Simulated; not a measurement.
# ErRu: what a guessed cell relaxes into, part 2 of 2

Aim: relax a trial structure of ErRu and see where it ends.

DFT PBE, scalar-relativistic, plane waves, PAW; 4f electrons in the core of a trivalent norm-conserving potential.

## 4. Spin check on a coarse mesh

Input file input.yaml:

```yaml
crystal:
  lattice:
    - [0.0, 2.7719562493, 2.7719562493]
    - [2.7719562493, 0.0, 2.7719562493]
    - [2.7719562493, 2.7719562493, 0.0]
  atoms:
    - { symbol: Er, position: [0.5, 0.5, 0.5] }
    - { symbol: Ru, position: [0.0, 0.0, 0.0], spin: 1.0 }
basis:
  ecutwfc: 770
kpoints:
  mp_grid: { grid: [6, 6, 6] }
hamiltonian:
  xc: pbe
  pseudopotentials:
    kind: paw
    paw: { Er: "pseudopotentials/pbe/nc/lanthanide_3plus/Er.nc.paw" }
scf:
  occupations: { method: gaussian, width: 0.1 }
  lower_state_search: "off"
output:
  forces: true
  stress: true
  eigenvalues: true
  populations: true
magnetization:
  spin_polarized: true
```

Command:

```bash
> dft run input.yaml --threads 1 --pin off --max-ram 2560MiB --backend cpu --events-out ev --progress --plain --runs-dir out
```

Output:

```text
[... 47 lines left out ...]
SCF 1 converged in 16 iterations: F = -7106.469826 eV  dr2 = 5.06e-10
SCF converged after 16 iterations
Magnetization: 0.3776 μB (13.6888 up, 13.3112 down)
Absolute magnetization: 0.4604 μB (∫|ρ↑−ρ↓|, with the PAW one-centre terms)
Spin contamination: 0.0045 ħ² per cell (⟨S²⟩ above its minimum at these occupations)
Per-site moments (μB) at R_I (Å): [(-0.018522581451626184, 1.14343195283625), (0.3861575575149137, 1.14343195283625)]
Free energy (F): -7106.469826 eV
Harris-Foulkes:  -7106.469826 eV  (|F-HF|=1.09e-10)
Internal energy: -7106.457013 eV  (E = F + TS)
E sigma→0 (E₀):  -7106.463420 eV
Entropy (-TS):   -0.012812 eV (-6.406 meV/atom)
Fermi energy:    13.864534 eV
--- Per-component energies (eV) ---
  E_band       = -272.505840
  E_kinetic    = 826.826394
  E_local      = -2360.943349  (includes V_loc(G=0)·N_el)
  E_nonlocal   = 342.264066
  E_hartree    = 796.301938
  E_xc         = -504.689995
  E_vxc        = -447.493262  (∫ρ·V_xc dr)
  E_paw        = -3463.280644  (= ΣΔE_a)
  E_vpaw       = -225.764655  (= ΣTr[D̂ρ^β])
  E_aug_tail   = 0.000048  (compensation charges beyond the density's cutoff)
  E_ewald      = -2742.935472
  E_smearing   = -0.012812  (= −TS)
  E_closure    = -0.000000  (closes the sum)
  Σ components = -7106.469826   (vs F -7106.469826, Δ=0.00e0)
--- Forces (eV/Å), atoms counted from 1 ---
  atom   1  Er     0.00000000     0.00000000     0.00000000
  atom   2  Ru    -0.00000000     0.00000000    -0.00000000
  max |Σ_I F_I| component: 1.92e-29 eV/Å
--- Stress (GPa, compression-positive) ---
        0.321980      -0.000000      -0.000000
        0.000000       0.321980       0.000000
        0.000000       0.000000       0.321980
  P = ⅓ Tr σ = 0.3220 GPa (3.220 kbar)
--- Band table (eV; the first three rows and the last of 32) ---
  k-point 0 ↑: bands = ["-57.4511", "-35.7040", "-27.5505", "-27.5505", "-27.5505", "-9.5349", "-9.5349", "-9.5349", "8.5695", "11.5283", "11.5283", "11.6964", "11.6964", "11.6964", "19.5018", "19.5018", "19.5018", "22.0033"]
  k-point 1 ↑: bands = ["-57.4508", "-35.7034", "-27.5510", "-27.5510", "-27.5509", "-9.5990", "-9.5542", "-9.5542", "9.1706", "11.7037", "11.8429", "11.8429", "11.9856", "11.9856", "18.4037", "19.0006", "19.0006", "20.5102"]
  k-point 2 ↑: bands = ["-57.4503", "-35.7024", "-27.5519", "-27.5519", "-27.5517", "-9.7240", "-9.5926", "-9.5926", "10.7094", "11.8369", "12.5575", "12.5575", "12.8102", "12.8102", "16.5180", "17.1782", "17.1782", "19.4874"]
  k-point 15 ↓: bands = ["-57.1749", "-35.7061", "-27.2766", "-27.2706", "-27.2618", "-9.7083", "-9.6614", "-9.6527", "11.2527", "12.0052", "12.7371", "12.7939", "13.3531", "14.0872", "16.0514", "17.1907", "17.6487", "19.8600"]
--- Löwdin populations: 2 sites ---
  site symbol       q [e]    m [muB]
     0     Er     10.7494    -0.0471
     1     Ru     16.1957     0.4288
  spilling = 0.002034 (of n_electrons = 27.000000)
```

It took 12 s on 1 thread of Intel Xeon at 2.50GHz (Skylake/Cascade Lake), shared host; peak memory 0.38 GiB.

By site:

```tsv
atom	moment in the atom's sphere (μB)	Löwdin electrons
Er1	-0.02	10.75
Ru2	0.39	16.20
```

The same cell is solved with trial moments on Ru. The largest site moment that stays is 0.39 μB and the cell's total 0.38 μB. The workflow keeps spin only above 0.25 μB on a site, so spin is kept from here on.

## 5. Final relaxation

The end of the coarse run is made exact in the group found at a tolerance of 0.06 Å and reduced to its primitive cell.

Input file input.yaml:

```yaml
crystal:
  lattice:
    - [0.0, 2.7719562493, 2.7719562493]
    - [2.7719562493, 0.0, 2.7719562493]
    - [2.7719562493, 2.7719562493, 0.0]
  atoms:
    - { symbol: Er, position: [0.5, 0.5, 0.5] }
    - { symbol: Ru, position: [0.0, 0.0, 0.0], spin: 0.42 }
basis:
  ecutwfc: 770
kpoints:
  mp_grid: { grid: [18, 18, 18] }
hamiltonian:
  xc: pbe
  pseudopotentials:
    kind: paw
    paw: { Er: "pseudopotentials/pbe/nc/lanthanide_3plus/Er.nc.paw" }
scf:
  occupations: { method: gaussian, width: 0.1 }
output:
  forces: true
  stress: true
  eigenvalues: true
  populations: true
  write_density: true
  write_potential: true
  elf: true
  volumetric_format: npy
magnetization:
  spin_polarized: true
relax:
  adjacent_minimum: "off"
  f_tol: 0.01
  max_steps: 80
  cell: { stress_tol: 0.05 }
```

Command:

```bash
> dft run input.yaml --threads 1 --pin off --max-ram 2560MiB --backend cpu --events-out ev --progress --plain --runs-dir out
```

Output:

```text
Warning: RAYON_NUM_THREADS=1 ignored (pool sized by the plan → 1); use --threads N
Er: read from a norm-conserving record beside PAW files; such a site has no one-centre terms, and under a hybrid no exact exchange with its core (scaled_semilocal), whatever hamiltonian.pseudopotentials.frozen_core_exchange says
[... 9 set-up lines as earlier in the session ...]
Crystal: 2 atoms, lattice volume = 42.598 Å³
Basis set: ecut = 770 eV, 2085 PW (Γ), exchange–correlation on 72×72×72 points (8 copies of the dense FFT grid, shifted against one another)
Bands: 18, of which v1, the nominal top of the filled ones, is band 14 counted from 1 (13 counted from 0)
[... 1 set-up line as earlier in the session ...]
Space group: Fm-3m (ITA 225), of the structure as read, at distance tolerance 3.5e-5 Å
Magnetic group: BNS 225.116 (UNI 1618), of the structure as read, at distance tolerance 3.5e-5 Å
k-points: 195 of 5832
[... 5 set-up lines as earlier in the session ...]
Starting moments: Σ|m| = 0.42 μB on 1 of 2 sites
[... 2 set-up lines as earlier in the session ...]
SCF iter   1: F=—  HF=-7108.738884 eV  |F-HF|=—  |Δ(HF+E_count)|=         —  Δρ=6.13e-2 (↑6.13e-2 ↓6.12e-2)  dr2=9.79e0  dr2_m=1.75e-3  M=0.396 μB ∫|m|=0.420 μB  β_m=0.30  ethr=3.10e-3  ⟨swp⟩=4.3  Hψ=28504  notcnv=0
Mixer restart at iter 1: flushing history
preconditioner: auto → Kerker (q_TF=auto, 2.529 Å⁻¹)  [metal: Δε(μ)=0.002 eV  Ē_g=4.480 eV  σ=0.100 eV  W_gap=0.01  n_scr=14 (ndim 8)  ℏωp=18.9 eV  f_vac=0.000  D(μ)=3.72/eV (n_scr^D=58)]
spin=Collinear: Kerker preconditioning applied to the charge; magnetization (m = ρ↑ − ρ↓) channel mixes plain (no charge-response kernel on spin).
SCF iter   2: F=—  HF=-7106.765486 eV  |F-HF|=—  |Δ(HF+E_count)|=    1.97e0  Δρ=3.08e-2 (↑2.83e-2 ↓3.08e-2)  dr2=2.34e0  dr2_m=1.62e-3  M=0.418 μB ∫|m|=0.441 μB  β_m=0.43  ethr=3.10e-3  ⟨swp⟩=2.9  Hψ=17436  notcnv=0
SCF iter   3: F=—  HF=-7106.111271 eV  |F-HF|=—  |Δ(HF+E_count)|=   6.54e-1  Δρ=9.32e-3 (↑9.32e-3 ↓8.26e-3)  dr2=8.26e-2  dr2_m=2.02e-3  M=0.442 μB ∫|m|=0.475 μB  β_m=0.72  ethr=3.10e-3  ⟨swp⟩=3.2  Hψ=13479  notcnv=0  defer=1
SCF iter   4: F=—  HF=-7106.436858 eV  |F-HF|=—  |Δ(HF+E_count)|=         —  Δρ=5.38e-3 (↑5.38e-3 ↓3.25e-3)  dr2=1.05e-2  dr2_m=6.26e-3  M=0.546 μB ∫|m|=0.606 μB  β_m=0.72  ethr=3.06e-4  ⟨swp⟩=2.0  Hψ=16965  notcnv=0  defer=3
Mixer restart at iter 4: flushing history
SCF iter   5: F=—  HF=-7106.461369 eV  |F-HF|=—  |Δ(HF+E_count)|=   2.45e-2  Δρ=2.79e-3 (↑2.79e-3 ↓9.94e-4)  dr2=8.90e-3  dr2_m=6.98e-4  M=0.547 μB ∫|m|=0.616 μB  β_m=0.86  ethr=3.88e-5  ⟨swp⟩=2.0  Hψ=8544  notcnv=0  defer=3
SCF iter   6: F=—  HF=-7106.465423 eV  |F-HF|=—  |Δ(HF+E_count)|=   4.05e-3  Δρ=1.18e-3 (↑1.18e-3 ↓1.10e-3)  dr2=1.73e-3  dr2_m=1.24e-6  M=0.545 μB ∫|m|=0.623 μB  β_m=0.78  ethr=3.30e-5  ⟨swp⟩=2.4  Hψ=10036  notcnv=0  defer=3
SCF iter   7: F=—  HF=-7106.465679 eV  |F-HF|=—  |Δ(HF+E_count)|=   2.57e-4  Δρ=2.74e-4 (↑2.60e-4 ↓2.74e-4)  dr2=8.07e-5  dr2_m=2.83e-6  M=0.547 μB ∫|m|=0.626 μB  β_m=0.89  ethr=6.41e-6  ⟨swp⟩=2.1  Hψ=11772  notcnv=0  defer=3
SCF iter   8: F=—  HF=-7106.465775 eV  |F-HF|=—  |Δ(HF+E_count)|=   9.57e-5  Δρ=2.83e-4 (↑9.91e-5 ↓2.83e-4)  dr2=7.32e-5  dr2_m=5.07e-6  M=0.551 μB ∫|m|=0.631 μB  β_m=0.95  ethr=2.99e-7  ⟨swp⟩=2.2  Hψ=9762  notcnv=0  defer=3
SCF iter   9: F=—  HF=-7106.465812 eV  |F-HF|=—  |Δ(HF+E_count)|=   3.71e-5  Δρ=1.11e-4 (↑2.53e-5 ↓1.11e-4)  dr2=1.07e-5  dr2_m=1.07e-6  M=0.554 μB ∫|m|=0.635 μB  β_m=0.97  ethr=2.71e-7  ⟨swp⟩=2.0  Hψ=8963  notcnv=0  defer=3
SCF iter  10: F=—  HF=-7106.465814 eV  |F-HF|=—  |Δ(HF+E_count)|=   1.74e-6  Δρ=3.15e-5 (↑9.51e-6 ↓3.15e-5)  dr2=1.10e-6  dr2_m=6.01e-8  M=0.555 μB ∫|m|=0.636 μB  β_m=0.99  ethr=3.97e-8  ⟨swp⟩=2.1  Hψ=8653  notcnv=0  defer=3
SCF iter  11: F=—  HF=-7106.465814 eV  |F-HF|=—  |Δ(HF+E_count)|=   6.88e-9  Δρ=1.87e-6 (↑1.87e-6 ↓1.43e-6)  dr2=5.28e-9  dr2_m=6.49e-11  M=0.555 μB ∫|m|=0.637 μB  β_m=0.99  ethr=4.08e-9  ⟨swp⟩=2.2  Hψ=9575  notcnv=0  defer=3
SCF iter  12: F=-7106.465814 eV  HF=-7106.465814 eV  |F-HF|=1.36e-11  |Δ(HF+E_count)|=  4.47e-10  Δρ=2.94e-7 (↑1.95e-7 ↓2.94e-7)  dr2=4.45e-11  dr2_m=2.84e-12  M=0.555 μB ∫|m|=0.637 μB  ethr=1.95e-11  ⟨swp⟩=5.7  Hψ=38931  notcnv=0
SCF 1 converged in 12 iterations: F = -7106.465814 eV  dr2 = 4.45e-11
relax step   1: F+E_penalty+E_count = -7106.46581401 eV  Δ(F+E_penalty+E_count) = +0.000e0 eV  max|allowed force component| = 9.940e-29 eV/Å  Δτ_max = 0.0000 Å  P = +0.751 GPa  Ω = 42.598 Å³  (12 SCF iters, dr2 threshold 1.00e-7 eV, accepted)
[... 16 lines left out ...]
relax step   2: F+E_penalty+E_count = -7106.46627322 eV  Δ(F+E_penalty+E_count) = -4.592e-4 eV  max|allowed force component| = 1.085e-29 eV/Å  Δτ_max = 0.0000 Å  P = -0.519 GPa  Ω = 43.331 Å³  energy of the carried Pulay correction = -2.958e-5 eV  (9 SCF iters, dr2 threshold 2.00e-7 eV, accepted)
[... 13 lines left out ...]
relax step   3: F+E_penalty+E_count = -7106.46678607 eV  Δ(F+E_penalty+E_count) = -5.128e-4 eV  max|allowed force component| = 4.391e-29 eV/Å  Δτ_max = 0.0000 Å  P = -0.008 GPa  Ω = 43.029 Å³  energy of the carried Pulay correction = -1.743e-5 eV  (9 SCF iters, dr2 threshold 2.00e-7 eV, accepted)
[... 9 lines left out ...]
relax step   4: F+E_penalty+E_count = -7106.46680568 eV  Δ(F+E_penalty+E_count) = -1.962e-5 eV  max|allowed force component| = 4.049e-29 eV/Å  Δτ_max = 0.0000 Å  P = -0.006 GPa  Ω = 43.029 Å³  stress off target by 6.32e-3 GPa  SCF on the basis re-selected at this cell (its energy is not comparable with the rows above)  (5 SCF iters)
basis re-selected at this cell: Δ(F+E_penalty+E_count) = -1.962e-5 eV, ΔP = +0.001 GPa vs the last step (what re-selecting the basis moved, of the pressure what is left beyond the Pulay correction that the steps carried, after the strain that the cell walked since its last selection, with what the two solves' SCF thresholds leave and, on support functions, any second-order correction that the steps lacked; it is no measure of the basis error at this ecutwfc). This SCF's stress stands 6.32e-3 GPa from its target on what of the cell is left free (relax.cell.stress_tol is 5.00e-2 GPa) and its largest allowed force component is 4.05e-29 eV/Å (relax.f_tol is 1.00e-2 eV/Å): within both
SCF converged after 5 iterations
Magnetization: 0.5940 μB (13.7970 up, 13.2030 down)
Absolute magnetization: 0.6813 μB (∫|ρ↑−ρ↓|, with the PAW one-centre terms)
Spin contamination: 0.0080 ħ² per cell (⟨S²⟩ above its minimum at these occupations)
Per-site moments (μB) at R_I (Å): [(-0.016320329038061864, 1.1472718100323278), (0.573001182757542, 1.1472718100323278)]
Free energy (F): -7106.466806 eV
Harris-Foulkes:  -7106.466806 eV  (|F-HF|=3.64e-12)
Internal energy: -7106.451552 eV  (E = F + TS)
E sigma→0 (E₀):  -7106.459179 eV
Entropy (-TS):   -0.015254 eV (-7.627 meV/atom)
Fermi energy:    13.690876 eV
--- Per-component energies (eV) ---
  E_band       = -277.071792
  E_kinetic    = 826.321421
  E_local      = -2374.300825  (includes V_loc(G=0)·N_el)
  E_nonlocal   = 342.235074
  E_hartree    = 800.852467
  E_xc         = -504.529697
  E_vxc        = -447.269230  (∫ρ·V_xc dr)
  E_paw        = -3463.275025  (= ΣΔE_a)
  E_vpaw       = -225.763290  (= ΣTr[D̂ρ^β])
  E_aug_tail   = 0.000048  (compensation charges beyond the density's cutoff)
  E_ewald      = -2733.755015
  E_smearing   = -0.015254  (= −TS)
  E_closure    = -0.000000  (closes the sum)
  Σ components = -7106.466806   (vs F -7106.466806, Δ=0.00e0)
--- Forces (eV/Å), atoms counted from 1 ---
  atom   1  Er     0.00000000     0.00000000     0.00000000
  atom   2  Ru    -0.00000000     0.00000000    -0.00000000
  max |Σ_I F_I| component: 5.36e-29 eV/Å
--- Stress (GPa, compression-positive) ---
       -0.006318      -0.000000      -0.000000
       -0.000000      -0.006318      -0.000000
       -0.000000      -0.000000      -0.006318
  P = ⅓ Tr σ = -0.0063 GPa (-0.063 kbar)
--- Band table (eV; the first three rows and the last of 390) ---
  k-point 0 ↑: bands = ["-57.6863", "-35.8938", "-27.7868", "-27.7868", "-27.7868", "-9.7223", "-9.7223", "-9.7223", "8.4082", "11.3490", "11.3490", "11.5096", "11.5096", "11.5096", "19.2617", "19.2617", "19.2617", "21.7304"]
  k-point 1 ↑: bands = ["-57.6863", "-35.8937", "-27.7868", "-27.7868", "-27.7868", "-9.7298", "-9.7246", "-9.7246", "8.4761", "11.3843", "11.3843", "11.5089", "11.5419", "11.5419", "19.1090", "19.2183", "19.2183", "21.4468"]
  k-point 2 ↑: bands = ["-57.6862", "-35.8936", "-27.7870", "-27.7870", "-27.7870", "-9.7513", "-9.7310", "-9.7310", "8.6770", "11.4885", "11.4885", "11.5095", "11.6374", "11.6374", "18.7131", "19.0712", "19.0712", "20.8500"]
  k-point 194 ↓: bands = ["-57.2857", "-35.8956", "-27.3771", "-27.3752", "-27.3634", "-9.8728", "-9.8545", "-9.8542", "11.6025", "11.9936", "12.1224", "12.6114", "13.7401", "13.9936", "16.0924", "16.3743", "16.9068", "19.6396"]
--- Relaxed structure (3 steps of the walk, 3 accepted, 1 SCFs on fresh bases) ---
  F+E_penalty+E_count = -7106.46680568 eV   max|allowed force component| = 4.049e-29 eV/Å   (the final SCF, on the basis selected at the relaxed cell)
  cell:  # Å, volume = 43.0286 Å³
    - [-2.0381488131582354e-34, 2.7812649940177647, 2.7812649940177647]
    - [2.7812649940177647, -1.9744566627470413e-34, 2.7812649940177647]
    - [2.7812649940177647, 2.7812649940177647, 6.369215041119491e-36]
  atoms:
    - { symbol: Er, position: [0.49999999999999994, 0.49999999999999994, 0.49999999999999994] }
    - { symbol: Ru, position: [-2.6633650712727155e-34, 3.4739544407908e-34, 1.1579848135963036e-34] }
--- Löwdin populations: 2 sites ---
  site symbol       q [e]    m [muB]
     0     Er     10.7422    -0.0432
     1     Ru     16.2014     0.6420
  spilling = 0.002089 (of n_electrons = 27.000000)
```

Run time: 6.4 min. Hardware: 1 thread of Intel Xeon at 2.50GHz (Skylake/Cascade Lake), shared host; peak memory 0.84 GiB.

The steps of the relaxation:

| step | E - E(step 1) (eV/cell) | largest force component (eV/Å) | pressure (GPa) | volume (Å³) |
| --- | --- | --- | --- | --- |
| 1 | 0.0000 | 0.0000 | 0.75 | 42.60 |
| 2 | -0.0005 | 0.0000 | -0.52 | 43.33 |
| 3 | -0.0010 | 0.0000 | -0.01 | 43.03 |
| 4 | -0.0010 | 0.0000 | -0.01 | 43.03 |

Step 1 is the start. Step 4 repeats the geometry before it on a plane-wave basis chosen anew for that cell, so its energy need not be comparable with the rows above.

Lengths and angles in the start's conventional setting:

|  | before | after | change |
| --- | --- | --- | --- |
| a (Å) | 5.544 | 5.563 | +0.3 % |
| b (Å) | 5.544 | 5.563 | +0.3 % |
| c (Å) | 5.544 | 5.563 | +0.3 % |
| volume (Å³/atom) | 21.30 | 21.51 | +1.0 % |
| shortest distance (Å) | 2.772 | 2.781 | +0.3 % |
| space group (0.01 Å) | Fm-3m | Fm-3m | same |

The run keeps the 48 symmetry operations of the start, so it could not have lowered the symmetry.

By site:

```tsv
atom	moment in the atom's sphere (μB)	Löwdin electrons
Er1	-0.02	10.74
Ru2	0.57	16.20
```

The maps below are laid out on this run's own conventional cell (a, b, c = 5.563, 5.563, 5.563 Å).

Density in a lattice plane of the grid's cell (edges 5.56 and 5.56 Å, at 0.000 of the third edge), which holds Er and Ru.

Values in e/Å³, 12 rows by 12 columns:
```
 7.15  3.86  0.68  0.23  0.53  2.46  3.06  2.46  0.53  0.23  0.68  3.87
 1.23  0.68  0.26  0.15  0.18  0.53  0.94  0.53  0.18  0.15  0.26  0.68
 0.29  0.23  0.15  0.12  0.15  0.23  0.29  0.23  0.15  0.12  0.15  0.23
 0.94  0.53  0.18  0.15  0.26  0.68  1.23  0.68  0.26  0.15  0.18  0.53
 3.06  2.46  0.53  0.23  0.68  3.86  7.15  3.87  0.68  0.23  0.53  2.46
 1.06  3.06  0.94  0.29  1.23  7.15 10.17  7.15  1.23  0.29  0.94  3.06
 3.06  2.46  0.53  0.23  0.68  3.87  7.15  3.86  0.68  0.23  0.53  2.46
 0.94  0.53  0.18  0.15  0.26  0.68  1.23  0.68  0.26  0.15  0.18  0.53
 0.29  0.23  0.15  0.12  0.15  0.23  0.29  0.23  0.15  0.12  0.15  0.23
 1.23  0.68  0.26  0.15  0.18  0.53  0.94  0.53  0.18  0.15  0.26  0.68
 7.15  3.87  0.68  0.23  0.53  2.46  3.06  2.46  0.53  0.23  0.68  3.86
10.17  7.15  1.23  0.29  0.94  3.06  1.06  3.06  0.94  0.29  1.23  7.15
```
Columns run along the first of these edges and rows up along the second, over one cell in 12 and 12 even steps from the bottom left corner. Atoms in the plane (fractional): Er at (0.00, 0.50), Er at (0.50, 0.00), Ru at (0.00, 0.00), Ru at (0.50, 0.50).

ELF in the same plane.

Values, 12 rows by 12 columns:
```
0.65 0.61 0.33 0.22 0.35 0.83 0.72 0.83 0.35 0.22 0.33 0.61
0.46 0.33 0.27 0.26 0.12 0.35 0.56 0.35 0.12 0.26 0.27 0.33
0.21 0.22 0.26 0.32 0.26 0.22 0.21 0.22 0.26 0.32 0.26 0.22
0.56 0.35 0.12 0.26 0.27 0.33 0.46 0.33 0.27 0.26 0.12 0.35
0.72 0.83 0.35 0.22 0.33 0.61 0.65 0.61 0.33 0.22 0.35 0.83
0.01 0.72 0.56 0.21 0.46 0.65 0.16 0.65 0.46 0.21 0.56 0.72
0.72 0.83 0.35 0.22 0.33 0.61 0.65 0.61 0.33 0.22 0.35 0.83
0.56 0.35 0.12 0.26 0.27 0.33 0.46 0.33 0.27 0.26 0.12 0.35
0.21 0.22 0.26 0.32 0.26 0.22 0.21 0.22 0.26 0.32 0.26 0.22
0.46 0.33 0.27 0.26 0.12 0.35 0.56 0.35 0.12 0.26 0.27 0.33
0.65 0.61 0.33 0.22 0.35 0.83 0.72 0.83 0.35 0.22 0.33 0.61
0.16 0.65 0.46 0.21 0.56 0.72 0.01 0.72 0.56 0.21 0.46 0.65
```
Columns run along the first of these edges and rows up along the second, over one cell in 12 and 12 even steps from the bottom left corner. Atoms in the plane (fractional): Er at (0.00, 0.50), Er at (0.50, 0.00), Ru at (0.00, 0.00), Ru at (0.50, 0.50).

Both are smooth fields of the valence electrons: close to the nuclei they are not physical.

Spin density (up less down) in a lattice plane of the grid's cell (edges 5.56 and 5.56 Å, at 0.000 of the third edge), which holds Er and Ru.

Ten even steps from '0' (0.00 e/Å³) to '9' (0.33 e/Å³):
```
664210000000000000001246
233210000000000000001233
111100000000000000000111
000000000000000000000000
000000000000000000000000
000000000000000000000000
000000000111111100000000
000000001233233210000000
000000001246664210000000
000000000137973100000000
000000001246664210000000
000000001233233210000000
000000000111111100000000
000000000000000000000000
000000000000000000000000
000000000000000000000000
111100000000000000000111
233210000000000000001233
664210000000000000001246
973100000000000000000137
```
Columns run along the first of these edges and rows up along the second, over one cell in 24 and 20 even steps from the bottom left corner. Atoms in the plane (fractional): Er at (0.00, 0.50), Er at (0.50, 0.00), Ru at (0.00, 0.00), Ru at (0.50, 0.50).

## 6. Outcome

What follows sums up all 2 parts. Changes of volume or cell count from the first structure of part 1.

| quantity | value |
| --- | --- |
| symmetry at the end (tolerance 0.05 Å) | space group Fm-3m (No. 225) |
| conventional cell | a = 5.563 Å, b = 5.563 Å, c = 5.563 Å, α = 90.00°, β = 90.00°, γ = 90.00° |
| volume | 21.51 Å³/atom |
| energy over the elements | +0.32 eV/atom |
| gap on the mesh | none (metal) |
| total moment | 0.59 μB/cell |

The space group Fm-3m (No. 225) is kept, and the volume per atom shrinks by 4.7 % from the first guess. The formation energy is positive, so the separate elements lie lower. No finished test with a distortion of lower symmetry is shown, so the end may be a saddle point. The runs treat Er without spin-orbit coupling. The lanthanide's 4f electrons sit in the core of its potential, so it is trivalent by construction and shows no f bands or moments. Other magnetic orders were not searched.

